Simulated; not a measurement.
# C3H10NNb: one molecule under many settings

Aim: run C3H10NNb under a spread of inputs, and see what each costs and gives.

The runs use an electronic-structure code, Gaussian basis; the settings change from run to run.

## (1) The molecule

The geometry comes from an earlier relaxation with PBE0-D4 in a triple-zeta def2 set; it is a stationary point, not always the lowest conformer. Nb takes a core potential in def2 sets; no spin-orbit term is included.

SMILES `[CH3][Nb]([CH3])([CH3])=[NH]`, 15 atoms, charge 0, spin multiplicity 1.

Atoms are counted from 1 here; the program's logs count them from 0.

Bond lengths: C1–Nb2 2.156 Å, C1–H6 1.095 Å, C1–H7 1.100 Å, C1–H8 1.095 Å, Nb2–C3 2.156 Å, Nb2–C4 2.156 Å, Nb2–N5 1.739 Å, C3–H9 1.095 Å, C3–H10 1.100 Å, C3–H11 1.095 Å, C4–H12 1.100 Å, C4–H13 1.095 Å, C4–H14 1.095 Å, N5–H15 1.009 Å. Angles: Nb2–C1–H6 111.7°, Nb2–C1–H7 109.0°, Nb2–C1–H8 111.9°, H6–C1–H7 108.3°, H6–C1–H8 107.6°, H7–C1–H8 108.3°, C1–Nb2–C3 113.0°, C1–Nb2–C4 113.0°, C1–Nb2–N5 105.7°, C3–Nb2–C4 112.9°, C3–Nb2–N5 105.7°, C4–Nb2–N5 105.7°, Nb2–C3–H9 111.8°, Nb2–C3–H10 109.0°, Nb2–C3–H11 111.8°, H9–C3–H10 108.3°, H9–C3–H11 107.6°, H10–C3–H11 108.3° and more.

## (2) wB97/cc-pVTZ-DK

Set apart from the defaults: unrestricted orbitals, finite nuclei.

File in.yaml:

```yaml
crystal:
  periodic: [false, false, false]
  atoms:
    - {symbol: C, position_ang: [-2.005381, 0.557101, 0.315288]}
    - {symbol: Nb, position_ang: [0.054570, 0.148889, -0.172086]}
    - {symbol: C, position_ang: [1.405939, 0.589966, 1.448677]}
    - {symbol: C, position_ang: [0.348929, -1.820342, -0.998623]}
    - {symbol: N, position_ang: [0.466554, 1.260077, -1.444508]}
    - {symbol: H, position_ang: [-2.664983, 0.393629, -0.543283]}
    - {symbol: H, position_ang: [-2.321550, -0.115516, 1.125562]}
    - {symbol: H, position_ang: [-2.148467, 1.589465, 0.650417]}
    - {symbol: H, position_ang: [1.291974, 1.619557, 1.803551]}
    - {symbol: H, position_ang: [1.193231, -0.088996, 2.287019]}
    - {symbol: H, position_ang: [2.452075, 0.455334, 1.154887]}
    - {symbol: H, position_ang: [0.093941, -2.570394, -0.236174]}
    - {symbol: H, position_ang: [1.388388, -1.980574, -1.303257]}
    - {symbol: H, position_ang: [-0.283132, -1.993444, -1.875578]}
    - {symbol: H, position_ang: [0.706012, 1.904449, -2.182691]}
basis:
  gaussian: {orbitals: cc-pVTZ-DK, nuclear_model: gaussian}
magnetization: {spin_polarized: true, initial_magnetization: 0}
hamiltonian: {xc: {name: wB97}}
```

Launch:

```bash
> dft run in.yaml --threads 4 --pin off --events-out ev --progress --plain --max-ram 11315MiB
```

Log:

```text
Functional definition: wB97
  name "wB97"
  cite "Chai & Head-Gordon, J. Chem. Phys. 128, 084106 (2008) doi:10.1063/1.2834918"
  cite "Becke, J. Chem. Phys. 107, 8554 (1997) doi:10.1063/1.475007"
  parameter omega = 0.4/bohr
  parameter cx1 = 1.13116
  parameter cx2 = -2.74915
  parameter cx3 = 12.0900
  parameter cx4 = -5.71642
  parameter css1 = -2.55352
  parameter css2 = 11.8926
  parameter css3 = -26.9452
  parameter css4 = 17.0927
  parameter cos1 = 3.99051
  parameter cos2 = -17.0066
  parameter cos3 = 1.07292
  parameter cos4 = 8.88211
  # The coefficients of nought are those of the uniform gas.
  exchange = spin_sum(e_x_unif_sr(omega)*poly(b97_u_x, 1, cx1, cx2, cx3, cx4)) + exact_x_lr(omega)
  correlation = spin_sum(e_c_pw_same_spin*poly(b97_u_same, 1, css1, css2, css3, css4))
      + integral(e_c_pw_opposite_spin*poly(b97_u_opposite, 1, cos1, cos2, cos3, cos4))
1827 factors; their error is unknown
578 factors; integrals over basis functions are off by at most 2.4e-5 eV
mean field evaluation 1: about -108693.9199 eV, gradient 5.6e1 eV
mean field evaluation 2: about -108673.4390 eV, gradient 9.7e1 eV
mean field evaluation 4: about -108706.5678 eV, gradient 3.1e0 eV
mean field evaluation 8: about -108706.6103 eV, gradient 9.5e-2 eV
mean field evaluation 16: about -108706.5792 eV, gradient 2.1e-4 eV
mean field -108706.57920024 eV, -3994.8931016430 hartree, gradient 5.6e-5 eV, S^2 0.000000; 0 other end points of the search recorded, 0 dependent functions left out
reference -108706.57918215 eV, -3994.8931009780 hartree; 38, 38 occupied and 299, 299 virtual orbitals, 1827 factors
Total energy: -108706.57918215 eV, -3994.8931009780 hartree
Relativity: scalar
```

Run time: 23 s. Hardware: 4 threads of AMD EPYC 7R43, shared host; peak memory 1.4 GiB.

⟨S²⟩ 0.000.

## (3) wB97X-V/def2-TZVPP

Set apart from the defaults: relativity set to none.

in.yaml: that of step 2 with these lines changed.

```diff
@@ -19,4 +19,3 @@
 basis:
-  gaussian: {orbitals: cc-pVTZ-DK, nuclear_model: gaussian}
-magnetization: {spin_polarized: true, initial_magnetization: 0}
-hamiltonian: {xc: {name: wB97}}
+  gaussian: {orbitals: def2-TZVPP}
+hamiltonian: {xc: {name: wB97X-V}, pseudopotentials: {relativity: none}}
```

Launched as before.

Log, shortened:

```text
Functional definition: wB97X-V
  name "wB97X-V"
  cite "Mardirossian & Head-Gordon, Phys. Chem. Chem. Phys. 16, 9904 (2014) doi:10.1039/C3CP54374A"
  cite "Becke, J. Chem. Phys. 107, 8554 (1997) doi:10.1063/1.475007"
  cite "Vydrov & Van Voorhis, J. Chem. Phys. 133, 244103 (2010) doi:10.1063/1.3521275"
[...]
      + integral(e_c_pw_opposite_spin*poly(b97_u_opposite, cos0, cos1)) + vv10(b, c)
1629 factors; their error is unknown
443 factors; integrals over basis functions are off by at most 8.2e-6 eV
[...]
mean field -6314.65628376 eV, -232.0593382003 hartree, gradient 5.2e-5 eV, S^2 0.000000; 0 other end points of the search recorded, 0 dependent functions left out
reference -6314.65628052 eV, -232.0593380813 hartree; 24, 24 occupied and 296, 296 virtual orbitals, 1629 factors
Total energy: -6314.65628052 eV, -232.0593380813 hartree
```

Run time: 9.5 s. Hardware: 4 threads of AMD EPYC 7R43, shared host; peak memory 0.96 GiB.

## (4) SPW92/def2-mTZVP

Set apart from the defaults: high accuracy.

in.yaml: that of step 3 with these lines changed.

```diff
@@ -19,3 +19,4 @@
 basis:
-  gaussian: {orbitals: def2-TZVPP}
-hamiltonian: {xc: {name: wB97X-V}, pseudopotentials: {relativity: none}}
+  gaussian: {orbitals: def2-mTZVP}
+hamiltonian: {xc: {name: SPW92}}
+accuracy: high
```

The command is unchanged.

Log:

```text
Functional definition: SPW92
  name "SPW92"
  cite "Dirac, Proc. Camb. Phil. Soc. 26, 376 (1930) doi:10.1017/S0305004100016108"
  cite "Slater, Phys. Rev. 81, 385 (1951) doi:10.1103/PhysRev.81.385"
  cite "Perdew & Wang, Phys. Rev. B 45, 13244 (1992) doi:10.1103/PhysRevB.45.13244"
  exchange = slater_x
  correlation = pw_c
3006 factors; integrals over basis functions are off by at most 1.0e-8 eV
mean field evaluation 1: about -6230.1105 eV, gradient 1.4e2 eV
mean field evaluation 2: about -6021.5797 eV, gradient 3.0e2 eV
mean field evaluation 4: about -6260.0391 eV, gradient 6.8e1 eV
mean field evaluation 8: about -6269.6540 eV, gradient 1.7e0 eV
mean field evaluation 16: about -6269.6459 eV, gradient 2.0e-3 eV
mean field -6269.64591794 eV, -230.4052377657 hartree, gradient 2.7e-8 eV, S^2 0.000000; 0 other end points of the search recorded, 0 dependent functions left out
reference -6269.64592572 eV, -230.4052380515 hartree; 24, 24 occupied and 115, 115 virtual orbitals, 3006 factors
Total energy: -6269.64592572 eV, -230.4052380515 hartree
```

Wall time 3.5 s (4 threads of AMD EPYC 7R43, shared host); peak memory 0.55 GiB.

## (5) wB97X-V/def2-TZVPP

This run has atoms shaken by 0.03 Å.

File in.yaml:

```yaml
crystal:
  periodic: [false, false, false]
  atoms:
    - {symbol: C, position_ang: [-2.001271, 0.562642, 0.363096]}
    - {symbol: Nb, position_ang: [0.076389, 0.161498, -0.176810]}
    - {symbol: C, position_ang: [1.370748, 0.614960, 1.467495]}
    - {symbol: C, position_ang: [0.370751, -1.862319, -1.014185]}
    - {symbol: N, position_ang: [0.454886, 1.321040, -1.431205]}
    - {symbol: H, position_ang: [-2.646131, 0.461743, -0.568921]}
    - {symbol: H, position_ang: [-2.310160, -0.076408, 1.134772]}
    - {symbol: H, position_ang: [-2.129983, 1.594321, 0.609093]}
    - {symbol: H, position_ang: [1.274645, 1.608166, 1.781312]}
    - {symbol: H, position_ang: [1.241494, -0.110840, 2.356525]}
    - {symbol: H, position_ang: [2.449425, 0.483363, 1.152164]}
    - {symbol: H, position_ang: [0.119713, -2.593544, -0.208107]}
    - {symbol: H, position_ang: [1.381077, -2.014401, -1.317204]}
    - {symbol: H, position_ang: [-0.291351, -1.981804, -1.868783]}
    - {symbol: H, position_ang: [0.686335, 1.905196, -2.235238]}
basis:
  gaussian: {orbitals: def2-TZVPP}
hamiltonian: {xc: {name: wB97X-V}}
```

Same command.

Log, shortened:

```text
Functional definition: wB97X-V
  name "wB97X-V"
  cite "Mardirossian & Head-Gordon, Phys. Chem. Chem. Phys. 16, 9904 (2014) doi:10.1039/C3CP54374A"
  cite "Becke, J. Chem. Phys. 107, 8554 (1997) doi:10.1063/1.475007"
  cite "Vydrov & Van Voorhis, J. Chem. Phys. 133, 244103 (2010) doi:10.1063/1.3521275"
[...]
      + integral(e_c_pw_opposite_spin*poly(b97_u_opposite, cos0, cos1)) + vv10(b, c)
1629 factors; their error is unknown
443 factors; integrals over basis functions are off by at most 8.1e-6 eV
[...]
mean field -6314.36163801 eV, -232.0485101690 hartree, gradient 1.6e-5 eV, S^2 0.000000; 0 other end points of the search recorded, 0 dependent functions left out
reference -6314.36163476 eV, -232.0485100493 hartree; 24, 24 occupied and 296, 296 virtual orbitals, 1629 factors
Total energy: -6314.36163476 eV, -232.0485100493 hartree
```

It took 9.5 s on 4 threads of AMD EPYC 7R43, shared host; peak memory 0.95 GiB.

## (6) HSE06/def2-mTZVPP

Options: a grid of angular degree 11, D3(BJ) with three-body dispersion.

File in.yaml:

```yaml
crystal:
  periodic: [false, false, false]
  atoms:
    - {symbol: C, position_ang: [-2.005381, 0.557101, 0.315288]}
    - {symbol: Nb, position_ang: [0.054570, 0.148889, -0.172086]}
    - {symbol: C, position_ang: [1.405939, 0.589966, 1.448677]}
    - {symbol: C, position_ang: [0.348929, -1.820342, -0.998623]}
    - {symbol: N, position_ang: [0.466554, 1.260077, -1.444508]}
    - {symbol: H, position_ang: [-2.664983, 0.393629, -0.543283]}
    - {symbol: H, position_ang: [-2.321550, -0.115516, 1.125562]}
    - {symbol: H, position_ang: [-2.148467, 1.589465, 0.650417]}
    - {symbol: H, position_ang: [1.291974, 1.619557, 1.803551]}
    - {symbol: H, position_ang: [1.193231, -0.088996, 2.287019]}
    - {symbol: H, position_ang: [2.452075, 0.455334, 1.154887]}
    - {symbol: H, position_ang: [0.093941, -2.570394, -0.236174]}
    - {symbol: H, position_ang: [1.388388, -1.980574, -1.303257]}
    - {symbol: H, position_ang: [-0.283132, -1.993444, -1.875578]}
    - {symbol: H, position_ang: [0.706012, 1.904449, -2.182691]}
basis:
  gaussian: {orbitals: def2-mTZVPP, final_grid: {core_spheres: 5, valence_spheres: 4, degree: 11}}
hamiltonian: {xc: {name: HSE06}, dispersion: d3bjatm}
```

Same command.

Log, shortened:

```text
Functional definition: HSE06
  name "HSE06"
  cite "Heyd, Scuseria & Ernzerhof, J. Chem. Phys. 118, 8207 (2003) doi:10.1063/1.1564060"
  cite "Krukau, Vydrov, Izmaylov & Scuseria, J. Chem. Phys. 125, 224106 (2006) doi:10.1063/1.2404663"
  cite "Heyd & Scuseria, J. Chem. Phys. 120, 7274 (2004) doi:10.1063/1.1668634"
  cite "Ernzerhof & Perdew, J. Chem. Phys. 109, 3313 (1998) doi:10.1063/1.476928"
  cite "Perdew, Burke & Ernzerhof, Phys. Rev. Lett. 77, 3865 (1996) doi:10.1103/PhysRevLett.77.3865"
  parent pbe
[...]
  # The whole range is PBE's own exchange, as in plane waves. The composition of these papers is wPBEh.
[...]
1657 factors; their error is unknown
126 factors; integrals over basis functions are off by at most 6.7e-7 eV
[...]
mean field -6310.01063842 eV, -231.8886138832 hartree, gradient 5.7e-5 eV, S^2 0.000000; 0 other end points of the search recorded, 0 dependent functions left out
reference -6310.01069159 eV, -231.8886158369 hartree; 24, 24 occupied and 140, 140 virtual orbitals, 1657 factors
Total energy: -6310.25663644 eV, -231.8976541436 hartree
```

It took 1.2 s on 4 threads of AMD EPYC 7R43, shared host; peak memory 0.33 GiB.

## (7) BLYP/x2c-TZVPPall

in.yaml: that of step 6 with these lines changed.

```diff
@@ -19,3 +19,3 @@
 basis:
-  gaussian: {orbitals: def2-mTZVPP, final_grid: {core_spheres: 5, valence_spheres: 4, degree: 11}}
-hamiltonian: {xc: {name: HSE06}, dispersion: d3bjatm}
+  gaussian: {orbitals: x2c-TZVPPall}
+hamiltonian: {xc: {name: BLYP}}
```

Launched as before.

Log:

```text
Functional definition: BLYP
  name "BLYP"
  cite "Becke, Phys. Rev. A 38, 3098 (1988) doi:10.1103/PhysRevA.38.3098"
  cite "Lee, Yang & Parr, Phys. Rev. B 37, 785 (1988) doi:10.1103/PhysRevB.37.785"
  parameter beta = 0.0042
  parameter a = 0.04918
  parameter b = 0.132
  parameter c = 0.2533
  parameter d = 0.349
  exchange = b88_x(beta = beta)
  correlation = lyp_c(a = a, b = b, c = c, d = d)
1817 factors; their error is unknown
mean field evaluation 1: about -108663.6059 eV, gradient 1.4e2 eV
mean field evaluation 2: about -108431.1325 eV, gradient 3.4e2 eV
mean field evaluation 4: about -108692.7869 eV, gradient 7.9e1 eV
mean field evaluation 8: about -108704.9569 eV, gradient 1.7e0 eV
mean field evaluation 16: about -108704.9316 eV, gradient 2.5e-2 eV
mean field -108704.93163026 eV, -3994.8325545629 hartree, gradient 6.8e-5 eV, S^2 0.000000; 0 other end points of the search recorded, 0 dependent functions left out
reference -108704.93211696 eV, -3994.8325724487 hartree; 38, 38 occupied and 305, 305 virtual orbitals, 1817 factors
Total energy: -108704.93211696 eV, -3994.8325724487 hartree
Relativity: scalar
```

It took 4.5 s on 4 threads of AMD EPYC 7R43, shared host; peak memory 0.6 GiB.

## (8) B97/def2-SVP

in.yaml: that of step 7 with these lines changed.

```diff
@@ -19,3 +19,4 @@
 basis:
-  gaussian: {orbitals: x2c-TZVPPall}
-hamiltonian: {xc: {name: BLYP}}
+  gaussian: {orbitals: def2-SVP}
+hamiltonian: {xc: {name: B97}}
+output: {forces: true}
```

Same command.

Log, shortened:

```text
Functional definition: B97
  name "B97"
  cite "Becke, J. Chem. Phys. 107, 8554 (1997) doi:10.1063/1.475007"
[...]
      + integral(e_c_pw_opposite_spin*poly(b97_u_opposite, cos0, cos1, cos2))
1432 factors; integrals over basis functions are off by at most 1.2e-3 eV
[...]
mean field -6309.84745711 eV, -231.8826170805 hartree, gradient 2.3e-5 eV, S^2 0.000000; 0 other end points of the search recorded, 0 dependent functions left out
[...]
reference -6309.84750780 eV, -231.8826189434 hartree; 24, 24 occupied and 113, 113 virtual orbitals, 1432 factors
Total energy: -6309.84750780 eV, -231.8826189434 hartree
Atom 0 at    -2.005381     0.557101     0.315288 Å, force     0.199255    -0.049157    -0.038343 eV/Å
Atom 1 at     0.054570     0.148889    -0.172086 Å, force    -0.054829    -0.150251     0.171401 eV/Å
[...]
Atom 5 at    -2.664983     0.393629    -0.543283 Å, force    -0.231089    -0.052401    -0.286795 eV/Å
Atom 6 at    -2.321550    -0.115516     1.125562 Å, force    -0.105422    -0.214033     0.260027 eV/Å
Atom 7 at    -2.148467     1.589465     0.650417 Å, force    -0.058003     0.350589     0.115078 eV/Å
Atom 8 at     1.291974     1.619557     1.803551 Å, force    -0.031578     0.346747     0.125897 eV/Å
Atom 9 at     1.193231    -0.088996     2.287019 Å, force    -0.065124    -0.214928     0.269734 eV/Å
Atom 10 at     2.452075     0.455334     1.154887 Å, force     0.356395    -0.042508    -0.091376 eV/Å
Atom 11 at     0.093941    -2.570394    -0.236174 Å, force    -0.081042    -0.243607     0.241980 eV/Å
Atom 12 at     1.388388    -1.980574    -1.303257 Å, force     0.350799    -0.062374    -0.106904 eV/Å
Atom 13 at    -0.283132    -1.993444    -1.875578 Å, force    -0.212031    -0.067827    -0.300512 eV/Å
Atom 14 at     0.706012     1.904449    -2.182691 Å, force     0.093777     0.254134    -0.290694 eV/Å
Dipole moment:    -0.023902    -0.065008     0.074276 e Å
```

Wall time 4.2 s (4 threads of AMD EPYC 7R43, shared host); peak memory 0.43 GiB.

Largest force 0.397 eV/Å, dipole 0.49 D.

## (9) PBE0/def2-TZVPD

Set apart from the defaults: charge -1, multiplicity 2, atoms shaken by 0.08 Å.

File in.yaml:

```yaml
crystal:
  periodic: [false, false, false]
  atoms:
    - {symbol: C, position_ang: [-1.889982, 0.701344, 0.359761]}
    - {symbol: Nb, position_ang: [0.126033, 0.256764, -0.135689]}
    - {symbol: C, position_ang: [1.319420, 0.616595, 1.499863]}
    - {symbol: C, position_ang: [0.312684, -1.806757, -0.967382]}
    - {symbol: N, position_ang: [0.553511, 1.197673, -1.458590]}
    - {symbol: H, position_ang: [-2.621337, 0.369425, -0.494250]}
    - {symbol: H, position_ang: [-2.390972, -0.161263, 1.238309]}
    - {symbol: H, position_ang: [-2.138257, 1.656869, 0.599028]}
    - {symbol: H, position_ang: [1.230603, 1.645785, 1.875733]}
    - {symbol: H, position_ang: [1.158381, -0.082869, 2.311819]}
    - {symbol: H, position_ang: [2.409541, 0.488515, 1.112298]}
    - {symbol: H, position_ang: [0.132235, -2.603231, -0.294491]}
    - {symbol: H, position_ang: [1.282806, -2.017372, -1.435401]}
    - {symbol: H, position_ang: [-0.140900, -1.890040, -1.852171]}
    - {symbol: H, position_ang: [0.836042, 1.974926, -2.187190]}
basis:
  gaussian: {orbitals: def2-TZVPD}
total_charge: -1
magnetization: {spin_polarized: true, initial_magnetization: 1}
hamiltonian: {xc: {name: PBE0}}
output: {forces: true}
```

Same command.

Log, shortened:

```text
Functional definition: PBE0
  name "PBE0"
  cite "Adamo & Barone, J. Chem. Phys. 110, 6158 (1999) doi:10.1063/1.478522"
  cite "Perdew, Burke & Ernzerhof, Phys. Rev. Lett. 77, 3865 (1996) doi:10.1103/PhysRevLett.77.3865"
  parent pbe
[...]
1582 factors; their error is unknown
[...]
mean field -6308.74022042 eV, -231.8419268827 hartree, gradient 5.3e-7 eV, S^2 0.754596; 8 other end points of the search recorded, 0 dependent functions left out
[...]
reference -6308.74028917 eV, -231.8419294094 hartree; 25, 24 occupied and 253, 254 virtual orbitals, 1582 factors
Total energy: -6308.74028917 eV, -231.8419294094 hartree
Atom 0 at    -1.889982     0.701344     0.359761 Å, force    -3.252731    -5.906471    -0.230112 eV/Å
Atom 1 at     0.126033     0.256764    -0.135689 Å, force    -0.918475    -4.162212     2.532546 eV/Å
[...]
Atom 5 at    -2.621337     0.369425    -0.494250 Å, force     0.987402     0.770185     0.994336 eV/Å
Atom 6 at    -2.390972    -0.161263     1.238309 Å, force     1.627463     2.614011    -1.953220 eV/Å
Atom 7 at    -2.138257     1.656869     0.599028 Å, force    -1.076145     2.937691     1.205584 eV/Å
Atom 8 at     1.230603     1.645785     1.875733 Å, force     0.066856    -0.074521     0.069036 eV/Å
Atom 9 at     1.158381    -0.082869     2.311819 Å, force     0.130973    -0.202733     0.597816 eV/Å
Atom 10 at     2.409541     0.488515     1.112298 Å, force    -1.371951     0.109717     0.612960 eV/Å
Atom 11 at     0.132235    -2.603231    -0.294491 Å, force    -0.589821    -1.143267     0.691219 eV/Å
Atom 12 at     1.282806    -2.017372    -1.435401 Å, force     1.025723     0.151724     0.724638 eV/Å
Atom 13 at    -0.140900    -1.890040    -1.852171 Å, force    -3.240026    -0.539523    -3.320405 eV/Å
Atom 14 at     0.836042     1.974926    -2.187190 Å, force    -0.717644    -2.241999     2.027269 eV/Å
Dipole moment:     0.137104     0.108698     0.099157 e Å
```

It took 46 s on 4 threads of AMD EPYC 7R43, shared host; peak memory 1.5 GiB.

Largest force 9.406 eV/Å, ⟨S²⟩ 0.755.

## (10) All runs side by side

```csv
level,charge,multiplicity,geometry,functions,energy (eV),time
wB97/cc-pVTZ-DK,0,1,relaxed,337,-108706.579,23 s
wB97X-V/def2-TZVPP,0,1,relaxed,320,-6314.656,9.5 s
SPW92/def2-mTZVP,0,1,relaxed,139,-6269.646,3.5 s
wB97X-V/def2-TZVPP,0,1,shaken,320,-6314.362,9.5 s
HSE06/def2-mTZVPP,0,1,relaxed,164,-6310.257,1.2 s
BLYP/x2c-TZVPPall,0,1,relaxed,343,-108704.932,4.5 s
B97/def2-SVP,0,1,relaxed,137,-6309.848,4.2 s
PBE0/def2-TZVPD,-1,2,shaken,278,-6308.740,46 s
```

## (11) What came out

| quantity | value |
| --- | --- |
| runs | 8 |
| quickest | HSE06/def2-mTZVPP, 1.2 s |
| slowest | PBE0/def2-TZVPD, 46 s |
| spread of total energies, same state and geometry | 102436.9 eV |

What this shows: PBE0/def2-TZVPD took 38 times as long as HSE06/def2-mTZVPP. The jobs differ in tasks and options as well as level. The totals spread over 102437 eV; they can't be compared across methods or bases. Some of these runs are scalar-relativistic and others not, which shifts the totals of all-electron atoms past neon by eV; core potentials, where a basis has them, take the core out of the total altogether. At the PBE0-D4/def2-TZVP geometry and in the same state, runs without warnings or point charges leave forces up to 0.40 eV/Å (B97/def2-SVP).
